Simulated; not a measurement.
# Ni on Sn (110), part 2 of 3

Aim: for Sn, find where and how strongly Ni adsorbs.

DFT PBEsol, scalar-relativistic, plane waves, PAW.

**3. Ni put at a hollow (nearest Sn) site**

File input.yaml:

```yaml
crystal:
  lattice:
    - [3.4135078676, 0.0, 0.0]
    - [0.3483379192, 3.3956879504, 0.0]
    - [0.0, 0.0, 25.861735772]
  atoms:
    - { symbol: Sn, position: [0.5, 0.5, 0.3286709011] }
    - { symbol: Sn, position: [0.0, 0.0, 0.4171121904] }
    - { symbol: Sn, position: [0.5, 0.5, 0.5111548528] }
    - { symbol: Sn, position: [0.0, 0.0, 0.5944038012] }
    - { symbol: Ni, position: [0.3333333333, 0.3333333333, 0.6725114742], spin: 2.0 }
basis:
  ecutwfc: 420
kpoints:
  mp_grid: { grid: [9, 9, 1] }
hamiltonian:
  xc: pbesol
scf:
  occupations: { method: gaussian, width: 0.1 }
output:
  forces: true
  eigenvalues: true
  populations: true
  write_density: true
  write_potential: true
  elf: true
  volumetric_format: npy
magnetization:
  spin_polarized: true
relax:
  adjacent_minimum: "off"
  f_tol: 0.03
  max_steps: 70
  constraints: [{ sites: [0, 1] }]
efield:
  axis: 3
  dipole_correction: true
  ramp_width: 0.04
```

Started as:

```
dft run input.yaml --threads 1 --pin off --max-ram 2560MiB --backend cpu --events-out ev --progress --plain --runs-dir out
```

The program printed:

```text
Warning: RAYON_NUM_THREADS=1 ignored (pool sized by the plan → 1); use --threads N
Engine: dft, x86_64-unknown-linux-gnu
Pseudopotentials: kind: paw
Pseudopotential: Sn, paw, valence charge 14, recommended cutoff 420 eV (normal), Sn.paw
Pseudopotential: Ni, paw, valence charge 18, recommended cutoff 420 eV (normal), Ni.paw
Functional definition: PBEsol
  exchange = pbesol_x
  correlation = pbesol_c
Crystal: 5 atoms, lattice volume = 299.769 Å³
Basis set: ecut = 420 eV, 5917 PW (Γ), exchange–correlation on 48×48×360 points (8 copies of the dense FFT grid, shifted against one another)
Bands: 46, of which v1, the nominal top of the filled ones, is band 37 counted from 1 (36 counted from 0)
Symmetry: 2 space group operations
k-points: 25 of 81 (time reversal used)
Non-local potential: Sn, projectors of the file, l = 0: 2, l = 1: 2, l = 2: 2, l = 3: 2
Non-local potential: Ni, projectors of the file, l = 0: 3, l = 1: 2, l = 2: 3, l = 3: 1
PAW form: soft (Blöchl's): semilocal exchange-correlation on the pseudo side does not see the compensation charge
PAW frozen core: Sn, regenerated for the run's functional, and the local potential with it (the file was generated under x = pbe(κ = 0.804, μ = 0.2195149727645171), c = pbe(β = 0.06672455060314922))
PAW frozen core: Ni, regenerated for the run's functional, and the local potential with it (the file was generated under x = pbe(κ = 0.804, μ = 0.2195149727645171), c = pbe(β = 0.06672455060314922))
PAW one-centre angular grid: Sn, 590 points (default); XC on 64 Gauss nodes
PAW one-centre angular grid: Ni, 590 points (default); XC on 64 Gauss nodes
Initial density: superposition of atomic densities (neutral atoms: chi_scale 0, normalization atom)
Starting moments: Σ|m| = 2 μB on 1 of 5 sites
Initial wavefunctions: pseudopotential atomic-orbital guess
Functional: x = pbesol(κ = 0.804, μ = 0.12345679012345678), c = pbesol(β = 0.046)
SCF iter   1: F=—  HF=-29599.253869 eV  |F-HF|=—  |Δ(HF+E_count)|=         —  Δρ=3.22e-2 (↑7.47e-3 ↓3.22e-2)  dr2=4.38e0  dr2_m=9.40e-1  M=1.172 μB ∫|m|=1.364 μB  β_m=0.72  ethr=3.10e-3  p=0.000 e·Å  D=1.75e-6 V/Å  ΔV_dip=-0.00 eV  dr2_dipole=9.65e-1  V_vac-E_F(+/−)=5.33/5.33 eV  ⟨swp⟩=9.8  Hψ=10223  notcnv=0
Mixer restart at iter 1: flushing history
efield: sawtooth ramp at fractional position 0.9806 (placed from the atoms, in the widest stretch of the axis that holds none; the zero of the levels goes with the place), width 0.0400; the density the first Hamiltonian is built on has a dipole p = 0.000 e·Å; the dipole correction subtracts the counter field D = 1.75e-6 V/Å, which shifts the + side's vacuum level by -0.00 eV against the − side's; the planar-averaged density in the ramp window peaks in size at 4.2e-6 e/Å³
preconditioner: auto → LDOS  [metal: Δε(μ)=0.018 eV  Ē_g=16.740 eV  σ=0.100 eV  W_gap=0.10  n_scr=52 (ndim 8)  ℏωp=17.4 eV  f_vac=0.517  D(μ)=5.68/eV (n_scr^D=18)]
spin=Collinear: LDOS preconditioning applied to the charge; magnetization (m = ρ↑ − ρ↓) channel mixes plain (no charge-response kernel on spin).
SCF iter   2: F=—  HF=-29599.677245 eV  |F-HF|=—  |Δ(HF+E_count)|=   4.23e-1  Δρ=1.42e-2 (↑3.46e-3 ↓1.42e-2)  dr2=2.07e0  dr2_m=1.15e-1  M=1.107 μB ∫|m|=1.342 μB  β_m=0.44  ethr=3.10e-3  p=0.007 e·Å  D=4.49e-3 V/Å  ΔV_dip=-0.12 eV  dr2_dipole=6.98e-1  V_vac-E_F(+/−)=4.85/4.96 eV  ⟨swp⟩=2.0  Hψ=3398  notcnv=0  defer=142
density mixer auto → msr1: a metal under ldos (density of states about μ 1.19 of a free-electron gas's, 52 screened modes)
SCF iter   3: F=—  HF=-29600.458434 eV  |F-HF|=—  |Δ(HF+E_count)|=   7.81e-1  Δρ=3.56e-3 (↑3.56e-3 ↓3.39e-3)  dr2=2.37e-1  dr2_m=1.08e-3  M=0.968 μB ∫|m|=1.189 μB  β_m=0.70  ethr=2.79e-3  p=-0.007 e·Å  D=-4.31e-3 V/Å  ΔV_dip=0.11 eV  dr2_dipole=6.17e-2  V_vac-E_F(+/−)=4.44/4.33 eV  ⟨swp⟩=2.2  Hψ=3125  notcnv=0  defer=140
SCF iter   4: F=—  HF=-29601.005058 eV  |F-HF|=—  |Δ(HF+E_count)|=         —  Δρ=8.87e-3 (↑8.46e-3 ↓8.87e-3)  dr2=5.39e-2  dr2_m=2.03e-1  M=0.549 μB ∫|m|=0.726 μB  β_m=0.70  ethr=3.20e-4  p=-0.015 e·Å  D=-8.83e-3 V/Å  ΔV_dip=0.23 eV  dr2_dipole=1.13e-2  V_vac-E_F(+/−)=4.30/4.07 eV  ⟨swp⟩=2.1  Hψ=4836  notcnv=0  defer=144
SCF iter   5: F=—  HF=-29601.055241 eV  |F-HF|=—  |Δ(HF+E_count)|=   5.02e-2  Δρ=7.45e-3 (↑2.59e-3 ↓7.45e-3)  dr2=8.17e-2  dr2_m=6.68e-2  M=0.333 μB ∫|m|=0.512 μB  β_m=0.85  ethr=7.28e-5  p=-0.018 e·Å  D=-1.07e-2 V/Å  ΔV_dip=0.28 eV  dr2_dipole=2.28e-2  V_vac-E_F(+/−)=4.15/3.87 eV  ⟨swp⟩=2.0  Hψ=4000  notcnv=0  defer=141
SCF iter   6: F=—  HF=-29601.060313 eV  |F-HF|=—  |Δ(HF+E_count)|=   5.07e-3  Δρ=4.02e-3 (↑4.02e-3 ↓1.27e-3)  dr2=5.21e-2  dr2_m=6.41e-3  M=0.262 μB ∫|m|=0.411 μB  β_m=0.80  ethr=7.28e-5  p=-0.005 e·Å  D=-2.83e-3 V/Å  ΔV_dip=0.07 eV  dr2_dipole=1.60e-3  V_vac-E_F(+/−)=4.03/3.96 eV  ⟨swp⟩=2.0  Hψ=4611  notcnv=0  defer=140
SCF iter   7: F=—  HF=-29601.050250 eV  |F-HF|=—  |Δ(HF+E_count)|=   1.01e-2  Δρ=1.85e-3 (↑1.43e-3 ↓1.85e-3)  dr2=4.14e-3  dr2_m=7.26e-3  M=0.139 μB ∫|m|=0.260 μB  β_m=0.81  ethr=7.05e-5  p=-0.005 e·Å  D=-2.96e-3 V/Å  ΔV_dip=0.08 eV  dr2_dipole=1.95e-3  V_vac-E_F(+/−)=4.07/3.99 eV  ⟨swp⟩=2.0  Hψ=3979  notcnv=0  defer=138
SCF iter   8: F=—  HF=-29601.049979 eV  |F-HF|=—  |Δ(HF+E_count)|=   2.71e-4  Δρ=1.21e-3 (↑1.21e-3 ↓8.05e-4)  dr2=1.51e-3  dr2_m=2.72e-3  M=0.077 μB ∫|m|=0.165 μB  β_m=0.73  ethr=5.60e-6  p=-0.007 e·Å  D=-4.04e-3 V/Å  ΔV_dip=0.10 eV  dr2_dipole=6.30e-4  V_vac-E_F(+/−)=4.09/3.99 eV  ⟨swp⟩=2.0  Hψ=3603  notcnv=0  defer=138
SCF iter   9: F=—  HF=-29601.049992 eV  |F-HF|=—  |Δ(HF+E_count)|=   1.28e-5  Δρ=3.24e-4 (↑2.20e-4 ↓3.24e-4)  dr2=7.05e-4  dr2_m=8.35e-5  M=0.003 μB ∫|m|=0.030 μB  β_m=0.95  ethr=2.04e-6  p=-0.009 e·Å  D=-5.21e-3 V/Å  ΔV_dip=0.13 eV  dr2_dipole=2.93e-5  V_vac-E_F(+/−)=4.12/3.98 eV  ⟨swp⟩=2.4  Hψ=4201  notcnv=0  defer=138
SCF iter  10: F=—  HF=-29601.050686 eV  |F-HF|=—  |Δ(HF+E_count)|=   6.94e-4  Δρ=2.04e-4 (↑1.13e-4 ↓2.04e-4)  dr2=1.12e-4  dr2_m=5.24e-5  M=-0.015 μB ∫|m|=0.023 μB  β_m=0.95  ethr=9.53e-7  p=-0.010 e·Å  D=-6.05e-3 V/Å  ΔV_dip=0.16 eV  dr2_dipole=1.04e-5  V_vac-E_F(+/−)=4.16/4.00 eV  ⟨swp⟩=2.5  Hψ=4185  notcnv=0  defer=138
SCF iter  11: F=—  HF=-29601.050709 eV  |F-HF|=—  |Δ(HF+E_count)|=   2.32e-5  Δρ=3.90e-5 (↑3.20e-5 ↓3.90e-5)  dr2=2.20e-5  dr2_m=9.85e-7  M=0.000 μB ∫|m|=0.002 μB  β_m=0.81  ethr=1.51e-7  p=-0.010 e·Å  D=-6.01e-3 V/Å  ΔV_dip=0.16 eV  dr2_dipole=5.44e-6  V_vac-E_F(+/−)=4.16/4.00 eV  ⟨swp⟩=2.1  Hψ=4075  notcnv=0  defer=138
SCF iter  12: F=—  HF=-29601.050709 eV  |F-HF|=—  |Δ(HF+E_count)|=   6.07e-7  Δρ=1.74e-5 (↑1.74e-5 ↓1.10e-5)  dr2=3.36e-6  dr2_m=2.41e-7  M=-0.001 μB ∫|m|=0.002 μB  β_m=0.84  ethr=2.97e-8  p=-0.010 e·Å  D=-6.06e-3 V/Å  ΔV_dip=0.16 eV  dr2_dipole=1.30e-6  V_vac-E_F(+/−)=4.16/4.00 eV  ⟨swp⟩=2.0  Hψ=3666  notcnv=0  defer=138
SCF iter  13: F=—  HF=-29601.050710 eV  |F-HF|=—  |Δ(HF+E_count)|=   3.85e-7  Δρ=9.07e-6 (↑7.69e-6 ↓9.07e-6)  dr2=2.38e-7  dr2_m=1.62e-7  M=-0.001 μB ∫|m|=0.001 μB  β_m=0.87  ethr=4.54e-9  p=-0.010 e·Å  D=-6.09e-3 V/Å  ΔV_dip=0.16 eV  dr2_dipole=5.29e-10  V_vac-E_F(+/−)=4.16/4.00 eV  ⟨swp⟩=2.9  Hψ=3943  notcnv=0  defer=138
SCF iter  14: F=-29601.050710 eV  HF=-29601.050710 eV  |F-HF|=1.68e-7  |Δ(HF+E_count)|=   1.60e-7  Δρ=3.59e-6 (↑2.31e-6 ↓3.59e-6)  dr2=1.42e-7  dr2_m=4.03e-9  M=-0.000 μB ∫|m|=0.000 μB  ethr=3.21e-10  p=-0.010 e·Å  D=-6.11e-3 V/Å  ΔV_dip=0.16 eV  dr2_dipole=4.31e-8  V_vac-E_F(+/−)=4.16/4.00 eV  ⟨swp⟩=17.6  Hψ=19606  notcnv=0
WARN: the starting moments were not kept: the SCF closed with an absolute magnetisation of 3.2e-4 μB, where they sum to 2 μB in size (1 site). That is at most 0.1 of that sum. Measured as dr2_m measures the in/out step, that magnetisation stands 9.0e-8 eV from none, at or under the dr2_threshold of 2.3e-5 eV: it is no larger than a step whose dr2_m would equal this threshold. The system may hold no moment; this SCF shows only that its start led to no more than that. To try another start: raise the starting moments (crystal.atoms[].spin, magnetization.per_species, magnetization.initial_magnetization, or on a non-collinear deck that types none of these the spinor_matrix: blocks that start its atoms; where the total moment is fixed, keep their sum and leave initial_magnetization as it is; typed ones take the place of any that the run laid by itself, positive ones on a crystal's lanthanoids without a Hubbard term where scf.initial_density.shell_occupations: [] is typed) or, if the notice of its spin-set hold's release reads "site moments contracting" or "site moments show no strong build", lengthen the hold (scf.mixing.spin_hold: { on: { confirm: 4 } }). Each may lead to a state that holds a moment. A second SCF, from the converged charge density, with the starting moments and any scf.initial_density.shell_occupations laid on it anew, would have followed, and was not run: the deck does not ask for one (magnetization.retry_lost_moments is false, the default). To let it run, set magnetization.retry_lost_moments: true and run the deck again, where that key's refused combinations let it; where memory then withholds it, that run's warning says so.
SCF 1 converged in 14 iterations: F = -29601.050710 eV  dr2 = 1.42e-7
relax step   1: F+E_penalty+E_count = -29601.05070975 eV  Δ(F+E_penalty+E_count) = +0.000e0 eV  max|allowed force component| = 1.736e0 eV/Å  Δτ_max = 0.0000 Å  (14 SCF iters, dr2 threshold 2.25e-5 eV, accepted)
[... from here on, the SCF cycles and remarks between the steps are left out, and one step in 2 is shown ...]
relax step   2: F+E_penalty+E_count = -29601.55438074 eV  Δ(F+E_penalty+E_count) = -5.037e-1 eV  max|allowed force component| = 1.323e0 eV/Å  Δτ_max = 0.1974 Å  (9 SCF iters, dr2 threshold 1.00e-4 eV, accepted)
relax step   4: F+E_penalty+E_count = -29602.25383777 eV  Δ(F+E_penalty+E_count) = -3.053e-1 eV  max|allowed force component| = 7.377e-1 eV/Å  Δτ_max = 0.1951 Å  (9 SCF iters, dr2 threshold 1.00e-4 eV, accepted)
relax step   6: F+E_penalty+E_count = -29602.57025115 eV  Δ(F+E_penalty+E_count) = -1.201e-1 eV  max|allowed force component| = 3.445e-1 eV/Å  Δτ_max = 0.1948 Å  (9 SCF iters, dr2 threshold 1.00e-4 eV, accepted)
relax step   8: F+E_penalty+E_count = -29602.65649839 eV  Δ(F+E_penalty+E_count) = -3.035e-2 eV  max|allowed force component| = 9.821e-2 eV/Å  Δτ_max = 0.2000 Å  (10 SCF iters, dr2 threshold 2.12e-5 eV, accepted)
relax step  10: F+E_penalty+E_count = -29602.66431299 eV  Δ(F+E_penalty+E_count) = -2.146e-9 eV  max|allowed force component| = 2.811e-2 eV/Å  Δτ_max = 0.0000 Å  (3 SCF iters, accepted)
relax step  12: F+E_penalty+E_count = -29602.66549274 eV  Δ(F+E_penalty+E_count) = -2.327e-4 eV  max|allowed force component| = 9.766e-3 eV/Å  Δτ_max = 0.0320 Å  (10 SCF iters, accepted)
WARN: The input density's exchange-correlation potential varies sharply where the density is thin. Do not read a vacuum level from v_tot or v_xc, or from such a field of the output density. On a cell that repeats whose density bears no net charge and no dipole along the vacuum's axis use v_es (v_loc + v_h of the components); under efield.dipole_correction with no amplitude use v_es + v_field, which holds any external_charges[].barrier, or the levels of the report's work_function block, which leave it out; under a non-zero efield.amplitude the vacuum is tilted and has no level; on a cell that repeats and bears such a dipole with no correction it is tilted too, and efield.dipole_correction with no amplitude gives each side of its ramp a level where efield: is served; in a cell that repeats whose density bears a net charge (total_charge, or a fill off its count) it is curved and has none; of a slab under crystal.periodic whose density bears no net charge use v_es, which has a level on each side, short of where the two are joined; of another it falls or rises all the way out and has none; of a slab beside external_charges read slab_vacuum_level instead, which it has where they leave it neutral. The grid or the basis barely resolves most such structure, and the values can differ between equally converged runs; as a rule a tighter scf.convergence.dr2_threshold does not remove it. Where the density itself ripples (under the LDA too) a higher basis.ecutwfc lessens it. The files hold the spikes' plane waves up to the density's cutoff. Files: v_tot and the like, and their columns of v_z.tsv (output.write_potential); v_xc and the like, and their columns of v_comp_z.tsv (output.write_potential_components); where files of the output density stand in their place, no point of their own thin density is over the threshold below, and this is of outcome.potential() and, of a run that writes arrays (npy), the arrays of these names. Measured: with its Gaussian average of σ = 0.25 Å subtracted twice, the exchange-correlation potential is over 0.1 eV at 46 of the grid points where the equally averaged density (valence and model cores) is under 1e-3 e/Å³, and 0.122 eV at the most among them, at an averaged density of 8.8e-8 e/Å³. See output.write_potential in the manual, Limitations
SCF converged after 10 iterations
Magnetization: -0.0000 μB (37.0000 up, 37.0000 down)
Absolute magnetization: 0.0000 μB (∫|ρ↑−ρ↓|, with the PAW one-centre terms)
Spin contamination: 0.0000 ħ² per cell (⟨S²⟩ above its minimum at these occupations)
Per-site moments (μB) at R_I (Å): [(7.975076857730345e-8, 1.3342944705359356), (2.3250447497507895e-8, 1.3342944705359356), (1.2195756377362864e-7, 1.1521469051954787), (2.9453904887614163e-8, 0.9687346841844074), (-1.316880300365817e-6, 0.9687346841844074)]
Free energy (F): -29602.665493 eV
Harris-Foulkes:  -29602.665493 eV  (|F-HF|=2.19e-8)
Internal energy: -29602.656612 eV  (E = F + TS)
E sigma→0 (E₀):  -29602.661053 eV
Entropy (-TS):   -0.008880 eV (-1.776 meV/atom)
Fermi energy:    1.888235 eV
Dipole field:    D = -0.013597 V/Å  (p = -0.022526 e·Å, saw-weighted, corrected)
Work function:   Φ+ = 4.5684 eV   Φ− = 4.2168 eV
Levels:          The Fermi level and band energies are counted from a zero that moves with the ramp; work functions are not
--- Per-component energies (eV) ---
  E_band       = -1394.786236
  E_kinetic    = 1034.797458
  E_local      = -79178.921880  (includes V_loc(G=0)·N_el)
  E_nonlocal   = 523.183410
  E_hartree    = 39337.328983
  E_xc         = -1601.603190
  E_vxc        = -496.642772  (∫ρ·V_xc dr)
  E_paw        = -17860.062641  (= ΣΔE_a)
  E_vpaw       = -1951.905664  (= ΣTr[D̂ρ^β])
  E_aug_tail   = 0.000499  (compensation charges beyond the density's cutoff)
  E_efield     = 0.000153  (sawtooth field / dipole correction)
  E_vefield    = 0.024122  (∫n·V_field dr)
  E_ewald      = 28141.283949
  E_core_change = 1.336648  (= ΣΔE_core)
  E_smearing   = -0.008880  (= −TS)
  E_closure    = -0.000000  (closes the sum)
  Σ components = -29602.665493   (vs F -29602.665493, Δ=0.00e0)
--- Forces (eV/Å), atoms counted from 1 ---
  atom   1  Sn    -0.01015093    -0.00916290     0.20701835
  atom   2  Sn     0.00644794     0.00582033    -0.20646069
  atom   3  Sn     0.00023974     0.00021641     0.00623865
  atom   4  Sn     0.00103865     0.00093756    -0.00976586
  atom   5  Ni     0.00241532     0.00218023     0.00288313
  max |Σ_I F_I| component: 8.64e-5 eV/Å
--- Band table (eV; the first three rows and the last of 50) ---
[... 4 lines left out ...]
--- Relaxed structure (12 steps of the walk, 12 accepted, 0 SCFs on fresh bases) ---
  F+E_penalty+E_count = -29602.66549274 eV   max|allowed force component| = 9.766e-3 eV/Å
  atoms:
    - { symbol: Sn, position: [0.5, 0.5000000000000001, 0.3286709011] }
    - { symbol: Sn, position: [0.0, 0.0, 0.4171121904000001] }
    - { symbol: Sn, position: [0.4942573524425912, 0.49425735244259134, 0.5109419558799326] }
    - { symbol: Sn, position: [-0.015050983625236514, -0.015050983625236478, 0.5983310539719958] }
    - { symbol: Ni, position: [0.48493196503782465, 0.4849319650378245, 0.6189271117983575] }
--- Löwdin populations: 5 sites ---
  site symbol       q [e]    m [muB]
     0     Sn     13.9701     0.0000
     1     Sn     13.9416     0.0000
     2     Sn     13.9652     0.0000
     3     Sn     14.2045     0.0000
     4     Ni     17.6243    -0.0000
  spilling = 0.003978 (of n_electrons = 74.000000)
```

It took 46 min on 1 thread of Intel Xeon at 2.50GHz (Skylake/Cascade Lake), shared host; peak memory 0.88 GiB.

Step by step:

```
step  energy from step 1 (eV/cell)  largest force component (eV/Å)
   1                        0.0000                          1.7362
   2                       -0.5037                          1.3225
   3                       -0.8979                          0.8817
   4                       -1.2031                          0.7377
   5                       -1.3994                          0.5436
   6                       -1.5195                          0.3445
   7                       -1.5754                          0.2299
   8                       -1.6058                          0.0982
   9                       -1.6136                          0.0281
  10                       -1.6136                          0.0281
  11                       -1.6146                          0.0218
  12                       -1.6148                          0.0098
```

Step 1 is the start.

From the log: work function 4.57 eV (top face), 4.22 eV (bottom face); dipole along +c -0.023 e·Å per cell.

Plane-averaged electrostatic potential energy of an electron across the slab, counted from the Fermi level:

z (Å), V (eV) and a bar:
```
     2.59       4.22 #############################
     2.87       4.22 #############################
     3.45       4.22 #############################
     3.74       4.22 #############################
     4.02       4.22 #############################
     4.60       4.21 #############################
     4.88       4.21 #############################
     5.46       4.19 #############################
     5.75       4.17 #############################
     6.03       4.12 #############################
     6.61       3.81 #############################
     6.90       3.38 ############################
     7.18       2.52 ##########################
     7.76      -2.30 ##################
     8.05      -3.18 ################
     8.62      -1.74 ###################
     8.91      -3.33 ################
     9.20      -3.37 ################
     9.77      -1.09 ####################
    10.06      -3.14 #################
    10.34      -3.47 ################
    10.92      -1.83 ###################
    11.21      -3.32 ################
    11.49      -3.07 #################
    12.07       0.05 ######################
    12.36      -1.79 ###################
    12.93      -2.56 ##################
    13.22      -1.56 ###################
    13.51      -2.75 #################
    14.08      -2.28 ##################
    14.37      -0.98 ####################
    14.65      -2.70 #################
    15.23      -4.56 ##############
    15.52      -7.68 #########
    15.80     -12.63 
    16.38      -8.94 ######
    16.67      -2.25 ##################
    17.24       3.21 ############################
    17.53       3.92 #############################
    17.82       4.26 #############################
    18.39       4.50 ##############################
    18.68       4.53 ##############################
    18.97       4.55 ##############################
    19.54       4.56 ##############################
    19.83       4.57 ##############################
    20.40       4.57 ##############################
    20.69       4.57 ##############################
    20.98       4.57 ##############################
    21.55       4.57 ##############################
    21.84       4.57 ##############################
```

By site:

| atom | Löwdin electrons |
| --- | --- |
| Sn1 | 13.97 |
| Sn2 | 13.94 |
| Sn3 | 13.97 |
| Sn4 | 14.20 |
| Ni5 | 17.62 |

The Löwdin counts miss 0.29 of the 74 electrons, which the atomic orbitals do not span, so they are no charges.

The maps below are laid out on this run's own conventional cell (a, b, c = 5.068, 4.574, 25.862 Å).

Density in a lattice plane of the grid's cell (edges 5.07 and 25.86 Å, at 0.000 of the third edge), which holds Sn and Ni.

Ten even steps from '0' (0.00 e/Å³) to '9' (15.33 e/Å³):
```
000000
000000
000000
000000
000000
000000
000000
900601
000000
000700
000000
400000
000200
000100
000000
000000
000000
000000
000000
000000
```
Columns run along the first of these edges and rows up along the second, over one cell in 6 and 20 even steps from the bottom left corner. Atoms in the plane (fractional): Sn at (0.50, 0.33), Sn at (0.00, 0.42), Sn at (0.49, 0.51), Sn at (0.98, 0.60), Ni at (0.48, 0.62).

ELF in the same plane.

Ten even steps from ' ' (0.00) to '@' (0.55):
```
            
            
            
            
            
            
****::--::##
  ++--**====
**++++++++++
..==++  **==
****--==--**
  ++==--==++
--==++::++==
..==##++##==
    ++@@++  
            
            
            
            
            
```
Columns run along the first of these edges and rows up along the second, over one cell in 6 and 20 even steps from the bottom left corner. Atoms in the plane (fractional): Sn at (0.50, 0.33), Sn at (0.00, 0.42), Sn at (0.49, 0.51), Sn at (0.98, 0.60), Ni at (0.48, 0.62).

Both are smooth fields of the valence electrons: close to the nuclei they are not physical.

Outside the cores ELF peaks at 0.67 beside Sn, off the lines to its neighbours, 1.6 Å from Sn.

(Part 2 of 3 ends here.)
